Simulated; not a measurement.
# Sr: a two-dimensional strain map

The task, for Sr: map the energy over biaxial and axial strain.

Computed with an electronic-structure code (DFT PBEsol, scalar-relativistic, plane waves, PAW, unless a step's input says otherwise).

### Step 1. The system as given

Symmetry: Fm-3m, No. 225, cubic system. The conventional cell has a = 6.085 Å, b = 6.085 Å, c = 6.085 Å, α = 90.00°, β = 90.00°, γ = 90.00°. Sr (site symmetry m-3m) is surrounded by 12 Sr at 4.30 Å.

As a file:

```
Sr
1.0
     0.00000    3.04235    3.04235
     3.04235    0.00000    3.04235
     3.04235    3.04235    0.00000
Sr
1
Direct
  0.00000 0.00000 0.00000
```

No relaxation comes first: the listed cell is the starting point.

### Step 2. Zero of energy

Reference values: F = -3492.1985 eV; pressure -0.91 GPa; largest force 0.000 eV/Å; gap on the mesh none (metal). It was computed beforehand with the settings of the runs below.

### Step 3. Next: a two-dimensional strain map

The cell is strained by p along both x and y and by q along z, with fractional coordinates fixed.

### Step 4. At p = -0.050, q = -0.050

File input.yaml:

```yaml
crystal:
  lattice:
    - [0.0, 2.8902325, 2.8902325]
    - [2.8902325, 0.0, 2.8902325]
    - [2.8902325, 2.8902325, 0.0]
  atoms:
    - { symbol: Sr, position: [0.0, 0.0, 0.0] }
basis:
  ecutwfc: 420
kpoints:
  mp_grid: { grid: [10, 10, 10] }
hamiltonian:
  xc: pbesol
scf:
  occupations: { method: gaussian, width: 0.03 }
output:
  forces: true
  stress: true
  eigenvalues: true
  write_density: true
  write_potential: true
  elf: true
  volumetric_format: npy
```

On the command line:

```sh
> dft run input.yaml --threads 1 --pin off --max-ram 2560MiB --backend cpu --events-out ev --progress --plain --runs-dir out
```

Standard output, shortened:

```text
Warning: RAYON_NUM_THREADS=1 ignored (pool sized by the plan → 1); use --threads N
[...]
Pseudopotentials: kind: paw
Pseudopotential: Sr, paw, valence charge 10, recommended cutoff 420 eV (normal), Sr.paw
Functional definition: PBEsol
[...]
Crystal: 1 atoms, lattice volume = 48.287 Å³
Basis set: ecut = 420 eV, 941 PW (Γ), exchange–correlation on 60×60×60 points (8 copies of the dense FFT grid, shifted against one another)
Bands: 9, of which v1, the nominal top of the filled ones, is band 5 counted from 1 (4 counted from 0)
Symmetry: 48 space group operations
Space group: Fm-3m (ITA 225), of the structure as read, at distance tolerance 3.6e-5 Å
k-points: 47 of 1000
[...]
SCF iter   6: F=-3492.203105 eV  HF=-3492.203105 eV  |F-HF|=5.57e-10  |Δ(HF+E_count)|=   8.58e-9  Δρ=1.94e-6  dr2=9.91e-10  ethr=2.38e-10  ⟨swp⟩=7.1  Hψ=2626  notcnv=0
[...]
SCF converged after 6 iterations
Free energy (F): -3492.203105 eV
[...]
E sigma→0 (E₀):  -3492.202651 eV
Entropy (-TS):   -0.000908 eV (-0.908 meV/atom)
Fermi energy:    5.944100 eV
[...]
--- Forces (eV/Å), atoms counted from 1 ---
  atom   1  Sr    -0.00000000    -0.00000000     0.00000000
[...]
--- Stress (GPa, compression-positive) ---
        0.960542      -0.000000      -0.000000
       -0.000000       0.960542       0.000000
       -0.000000       0.000000       0.960542
  P = ⅓ Tr σ = 0.9605 GPa (9.605 kbar)
--- Band table (eV; the first three rows and the last of 47) ---
  k-point 0: bands = ["-30.3447", "-12.2141", "-12.2141", "-12.2141", "2.0766", "8.4028", "8.4028", "8.4028", "10.1007"]
[...]
```

Run time: 0.64 s. Hardware: 1 thread of AMD EPYC 9R45 (Zen 5), shared host; peak memory 0.34 GiB.

The maps below are laid out on this run's own conventional cell (a, b, c = 5.780, 5.780, 5.780 Å).

Density in a lattice plane of the grid's cell (edges 5.78 and 5.78 Å, at 0.000 of the third edge), which holds Sr.

Ten even steps from ' ' (0.05 e/Å³) to '@' (2.57 e/Å³):
```
%%@@@@++..                              ..++@@@@
@@%%**--..                              ..--**%%
==--::..                                  ..::--
                                                
                                                
                                                
                  ..::--==--::..                
                ..--**%%@@%%**--..              
                ..++@@@@%%@@@@++..              
                ::**@@##==##@@**::              
                ..++@@@@%%@@@@++..              
                ..--**%%@@%%**--..              
                  ..::--==--::..                
                                                
                                                
                                                
==--::..                                  ..::--
@@%%**--..                              ..--**%%
%%@@@@++..                              ..++@@@@
==##@@**::                              ::**@@##
```
Columns run along the first of these edges and rows up along the second, over one cell in 24 and 20 even steps from the bottom left corner. Atoms in the plane (fractional): Sr at (0.00, 0.00), Sr at (0.50, 0.50).

ELF in the same plane.

Ten even steps from '0' (0.00) to '9' (0.86):
```
369983124677777642138996
999951124677777642115999
997521134555555543112579
442101233322222333210124
111112221111111112221111
222333210124442101233322
555543112579997521134555
777642115999999951124677
777642138996369983124677
877641148982028984114677
777642138996369983124677
777642115999999951124677
555543112579997521134555
222333210124442101233322
111112221111111112221111
442101233322222333210124
997521134555555543112579
999951124677777642115999
369983124677777642138996
028984114677877641148982
```
Columns run along the first of these edges and rows up along the second, over one cell in 24 and 20 even steps from the bottom left corner. Atoms in the plane (fractional): Sr at (0.00, 0.00), Sr at (0.50, 0.50).

Both are smooth fields of the valence electrons: close to the nuclei they are not physical.

Outside the cores ELF peaks at 0.69 between the atoms, 2.9 Å from Sr.

### Step 5. At p = -0.050, q = 0.000

File input.yaml:

```yaml
crystal:
  lattice:
    - [0.0, 2.8902325, 3.04235]
    - [2.8902325, 0.0, 3.04235]
    - [2.8902325, 2.8902325, 0.0]
  atoms:
    - { symbol: Sr, position: [0.0, 0.0, 0.0] }
basis:
  ecutwfc: 420
kpoints:
  mp_grid: { grid: [10, 10, 10] }
hamiltonian:
  xc: pbesol
scf:
  occupations: { method: gaussian, width: 0.03 }
output:
  forces: true
  stress: true
  eigenvalues: true
```

On the command line:

```sh
> dft run input.yaml --threads 1 --pin off --max-ram 2560MiB --backend cpu --events-out ev --progress --plain --runs-dir out
```

Standard output, shortened:

```text
[...]
SCF converged after 6 iterations
Free energy (F): -3492.211481 eV
[...]
E sigma→0 (E₀):  -3492.211216 eV
Entropy (-TS):   -0.000529 eV (-0.529 meV/atom)
Fermi energy:    5.570420 eV
[...]
--- Forces (eV/Å), atoms counted from 1 ---
  atom   1  Sr    -0.00000000     0.00000000    -0.00000000
[...]
--- Stress (GPa, compression-positive) ---
        0.286540       0.000000       0.000000
        0.000000       0.286540       0.000000
        0.000000       0.000000       0.034355
  P = ⅓ Tr σ = 0.2025 GPa (2.025 kbar)
--- Band table (eV; the first three rows and the last of 102) ---
  k-point 0: bands = ["-30.8246", "-12.7135", "-12.7061", "-12.7061", "1.7657", "7.7778", "8.0737", "8.0737", "9.3067"]
[...]
```

It took 0.91 s on 1 thread of AMD EPYC 9R45 (Zen 5), shared host; peak memory 0.38 GiB.

### Step 6. Point p = -0.050, q = 0.050

input.yaml: that of step 5 with these lines changed.

```diff
@@ -2,4 +2,4 @@
   lattice:
-    - [0.0, 2.8902325, 3.04235]
-    - [2.8902325, 0.0, 3.04235]
+    - [0.0, 2.8902325, 3.1944675]
+    - [2.8902325, 0.0, 3.1944675]
     - [2.8902325, 2.8902325, 0.0]
@@ -19 +19,5 @@
   eigenvalues: true
+  write_density: true
+  write_potential: true
+  elf: true
+  volumetric_format: npy
```

On the command line:

```sh
> dft run input.yaml --threads 1 --pin off --max-ram 2560MiB --backend cpu --events-out ev --progress --plain --runs-dir out
```

Standard output:

```text
Warning: RAYON_NUM_THREADS=1 ignored (pool sized by the plan → 1); use --threads N
Engine: dft, x86_64-unknown-linux-gnu
[... 3 set-up lines as earlier in the session ...]
  exchange = pbesol_x
  correlation = pbesol_c
Crystal: 1 atoms, lattice volume = 53.370 Å³
Basis set: ecut = 420 eV, 1055 PW (Γ), exchange–correlation on 60×60×60 points (8 copies of the dense FFT grid, shifted against one another)
Bands: 9, of which v1, the nominal top of the filled ones, is band 5 counted from 1 (4 counted from 0)
Symmetry: 16 space group operations
Space group: I4/mmm (ITA 139), of the structure as read, at distance tolerance 3.8e-5 Å
k-points: 102 of 1000
Non-local potential: Sr, projectors of the file, l = 0: 3, l = 1: 2, l = 2: 2
PAW form: soft (Blöchl's): semilocal exchange-correlation on the pseudo side does not see the compensation charge
PAW frozen core: Sr, regenerated for the run's functional, and the local potential with it (the file was generated under x = pbe(κ = 0.804, μ = 0.2195149727645171), c = pbe(β = 0.06672455060314922))
PAW one-centre angular grid: Sr, 110 points (default); XC on 64 Gauss nodes
Initial density: superposition of atomic densities (neutral atoms: chi_scale 0, normalization atom), corrected by the library's trained network
Initial wavefunctions: pseudopotential atomic-orbital guess
Functional: x = pbesol(κ = 0.804, μ = 0.12345679012345678), c = pbesol(β = 0.046)
SCF iter   1: F=—  HF=-3492.204000 eV  |F-HF|=—  |Δ(HF+E_count)|=         —  Δρ=1.33e-3  dr2=6.39e-4  ethr=1.77e-3  ⟨swp⟩=7.2  Hψ=8309  notcnv=0
preconditioner: auto → Kerker (q_TF=auto, 2.064 Å⁻¹)  [metal: Δε(μ)=0.008 eV  Ē_g=3.546 eV  σ=0.030 eV  W_gap=0.14  n_scr=10 (ndim 8)  ℏωp=7.2 eV  f_vac=0.000  D(μ)=1.73/eV (n_scr^D=14)]
SCF iter   2: F=—  HF=-3492.204589 eV  |F-HF|=—  |Δ(HF+E_count)|=   5.88e-4  Δρ=6.31e-4  dr2=1.99e-4  ethr=6.39e-6  ⟨swp⟩=2.6  Hψ=2616  notcnv=0
SCF iter   3: F=—  HF=-3492.204612 eV  |F-HF|=—  |Δ(HF+E_count)|=   2.37e-5  Δρ=1.51e-4  dr2=1.68e-5  ethr=1.99e-6  ⟨swp⟩=2.0  Hψ=1111  notcnv=0
SCF iter   4: F=—  HF=-3492.204610 eV  |F-HF|=—  |Δ(HF+E_count)|=   1.96e-6  Δρ=3.31e-5  dr2=6.36e-7  ethr=1.68e-7  ⟨swp⟩=2.0  Hψ=1095  notcnv=0
iter 5 did not close the SCF: its close was put off for the readings that it lacked (scf_convergence_deferred on its scf_iter line)
SCF iter   5: F=-3492.204611 eV  HF=-3492.204611 eV  |F-HF|=9.80e-9  |Δ(HF+E_count)|=   1.20e-7  Δρ=9.71e-6  dr2=3.41e-8  ethr=6.36e-9  ⟨swp⟩=1.6  Hψ=1126  notcnv=0
SCF iter   6: F=-3492.204611 eV  HF=-3492.204611 eV  |F-HF|=2.74e-10  |Δ(HF+E_count)|=   1.11e-8  Δρ=7.99e-7  dr2=2.80e-10  ethr=3.41e-10  ⟨swp⟩=6.9  Hψ=5500  notcnv=0
SCF 1 converged in 6 iterations: F = -3492.204611 eV  dr2 = 2.80e-10
SCF converged after 6 iterations
Free energy (F): -3492.204611 eV
Harris-Foulkes:  -3492.204611 eV  (|F-HF|=2.74e-10)
Internal energy: -3492.203829 eV  (E = F + TS)
E sigma→0 (E₀):  -3492.204220 eV
Entropy (-TS):   -0.000782 eV (-0.782 meV/atom)
Fermi energy:    5.225781 eV
--- Per-component energies (eV) ---
  E_band       = -134.215196
  E_kinetic    = 241.528330
  E_local      = -764.123658  (includes V_loc(G=0)·N_el)
  E_nonlocal   = 204.287661
  E_hartree    = 192.213904
  E_xc         = -169.486901
  E_vxc        = -158.621210  (∫ρ·V_xc dr)
  E_paw        = -2644.573485  (= ΣΔE_a)
  E_vpaw       = -41.714149  (= ΣTr[D̂ρ^β])
  E_aug_tail   = -0.000001  (compensation charges beyond the density's cutoff)
  E_ewald      = -552.184026
  E_core_change = 0.134347  (= ΣΔE_core)
  E_smearing   = -0.000782  (= −TS)
  E_closure    = 0.000000  (closes the sum)
  Σ components = -3492.204611   (vs F -3492.204611, Δ=0.00e0)
--- Forces (eV/Å), atoms counted from 1 ---
  atom   1  Sr    -0.00000000     0.00000000    -0.00000000
  max |Σ_I F_I| component: 9.86e-32 eV/Å
--- Stress (GPa, compression-positive) ---
       -0.156583       0.000000       0.000000
        0.000000      -0.156583       0.000000
        0.000000       0.000000      -0.849868
  P = ⅓ Tr σ = -0.3877 GPa (-3.877 kbar)
--- Band table (eV; the first three rows and the last of 102) ---
  k-point 0: bands = ["-31.2748", "-13.1773", "-13.1643", "-13.1643", "1.4895", "7.2152", "7.7883", "7.7883", "8.5558"]
  k-point 1: bands = ["-31.2732", "-13.1915", "-13.1767", "-13.1657", "1.6558", "7.1777", "7.6211", "7.8712", "8.5105"]
  k-point 2: bands = ["-31.2690", "-13.2479", "-13.1892", "-13.1694", "2.1303", "6.7668", "7.4856", "8.0284", "8.6227"]
  k-point 101: bands = ["-31.2582", "-13.3710", "-13.2211", "-13.2211", "4.3230", "5.6549", "5.7679", "10.2584", "10.4556"]
```

Wall time 1.2 s (1 thread of AMD EPYC 9R45 (Zen 5), shared host); peak memory 0.39 GiB.

Axes a, b and c in the maps are those of this run's conventional cell (a, b, c = 4.087, 4.087, 6.389 Å).

Density in a lattice plane of the grid's cell (edges 4.09 and 6.39 Å, at 0.000 of the third edge), which holds Sr.

Ten even steps from ' ' (0.04 e/Å³) to '@' (2.57 e/Å³):
```
@@@@%%==..              ..==%%@@
%%##==::                  ::==##
::::..                      ..::
                                
                                
                                
                                
                                
                                
                                
                                
                                
                                
                                
                                
                                
::::..                      ..::
%%##==::                  ::==##
@@@@%%==..              ..==%%@@
==##@@++..              ..++@@##
```
Columns run along the first of these edges and rows up along the second, over one cell in 16 and 20 even steps from the bottom left corner. Atoms in the plane (fractional): Sr at (0.00, 0.00).

ELF in the same plane.

Values, 12 rows by 8 columns:
```
0.75 0.85 0.41 0.08 0.26 0.08 0.41 0.85
0.60 0.38 0.08 0.19 0.40 0.19 0.08 0.38
0.08 0.10 0.22 0.42 0.48 0.42 0.22 0.10
0.47 0.49 0.51 0.45 0.40 0.45 0.51 0.49
0.63 0.61 0.52 0.34 0.26 0.34 0.52 0.61
0.63 0.61 0.49 0.28 0.19 0.28 0.49 0.61
0.63 0.61 0.52 0.34 0.26 0.34 0.52 0.61
0.47 0.49 0.51 0.45 0.40 0.45 0.51 0.49
0.08 0.10 0.22 0.42 0.48 0.42 0.22 0.10
0.60 0.38 0.08 0.19 0.40 0.19 0.08 0.38
0.75 0.85 0.41 0.08 0.26 0.08 0.41 0.85
0.00 0.72 0.69 0.08 0.20 0.08 0.69 0.72
```
Columns run along the first of these edges and rows up along the second, over one cell in 8 and 12 even steps from the bottom left corner. Atoms in the plane (fractional): Sr at (0.00, 0.00).

Both are smooth fields of the valence electrons: close to the nuclei they are not physical.

Outside the cores ELF peaks at 0.63 between the atoms, 2.9 Å from Sr.

### Step 7. Point p = 0.000, q = -0.050

input.yaml: that of step 6 with these lines changed.

```diff
@@ -2,5 +2,5 @@
   lattice:
-    - [0.0, 2.8902325, 3.1944675]
-    - [2.8902325, 0.0, 3.1944675]
-    - [2.8902325, 2.8902325, 0.0]
+    - [0.0, 3.04235, 2.8902325]
+    - [3.04235, 0.0, 2.8902325]
+    - [3.04235, 3.04235, 0.0]
   atoms:
```

On the command line:

```sh
> dft run input.yaml --threads 1 --pin off --max-ram 2560MiB --backend cpu --events-out ev --progress --plain --runs-dir out
```

Standard output, shortened:

```text
[...]
SCF converged after 6 iterations
Free energy (F): -3492.209683 eV
[...]
E sigma→0 (E₀):  -3492.209108 eV
Entropy (-TS):   -0.001150 eV (-1.150 meV/atom)
Fermi energy:    5.212014 eV
[...]
--- Forces (eV/Å), atoms counted from 1 ---
  atom   1  Sr     0.00000000     0.00000000    -0.00000000
[...]
--- Stress (GPa, compression-positive) ---
       -0.450538       0.000000       0.000000
        0.000000      -0.450538       0.000000
        0.000000       0.000000      -0.373452
  P = ⅓ Tr σ = -0.4248 GPa (-4.248 kbar)
--- Band table (eV; the first three rows and the last of 102) ---
  k-point 0: bands = ["-31.2918", "-13.1892", "-13.1892", "-13.1837", "1.4743", "7.4638", "7.4638", "7.7295", "8.8364"]
[...]
```

Wall time 1.2 s (1 thread of AMD EPYC 9R45 (Zen 5), shared host); peak memory 0.39 GiB.

The maps below are laid out on this run's own conventional cell (a, b, c = 4.303, 4.303, 5.780 Å).

Density in a lattice plane of the grid's cell (edges 4.30 and 5.78 Å, at 0.000 of the third edge), which holds Sr.

Ten even steps from ' ' (0.04 e/Å³) to '@' (2.57 e/Å³):
```
%%@@@@++::                  ::++@@@@
@@%%**--..                  ..--**%%
==--::..                      ..::--
                                    
                                    
                                    
                                    
                                    
                                    
                                    
                                    
                                    
                                    
                                    
                                    
                                    
==--::..                      ..::--
@@%%**--..                  ..--**%%
%%@@@@++::                  ::++@@@@
==##@@**::                  ::**@@##
```
Columns run along the first of these edges and rows up along the second, over one cell in 18 and 20 even steps from the bottom left corner. Atoms in the plane (fractional): Sr at (0.00, 0.00).

ELF in the same plane.

Ten even steps from ' ' (0.00) to '@' (0.86):
```
--++@@@@%%--....::--::....--%%@@@@++
@@@@@@@@++..  ..--==--..  ..++@@@@@@
@@@@%%++::  ..::======::..  ::++%%@@
++==::..    ..--==++==--..    ..::==
..........::--==++++++==--::........
....::::--==++++++++++++++==--::::..
====++++++++++++======++++++++++++==
************++==========++**********
########****++====--====++****######
########****++==------==++****######
########****++====--====++****######
************++==========++**********
====++++++++++++======++++++++++++==
....::::--==++++++++++++++==--::::..
..........::--==++++++==--::........
++==::..    ..--==++==--..    ..::==
@@@@%%++::  ..::======::..  ::++%%@@
@@@@@@@@++..  ..--==--..  ..++@@@@@@
--++@@@@%%--....::--::....--%%@@@@++
  ::##@@%%==....::--::....==%%@@##::
```
Columns run along the first of these edges and rows up along the second, over one cell in 18 and 20 even steps from the bottom left corner. Atoms in the plane (fractional): Sr at (0.00, 0.00).

Both are smooth fields of the valence electrons: close to the nuclei they are not physical.

The highest ELF values outside the cores: 0.63 between the atoms, 2.9 Å from Sr.

[end of part 1 of 3]
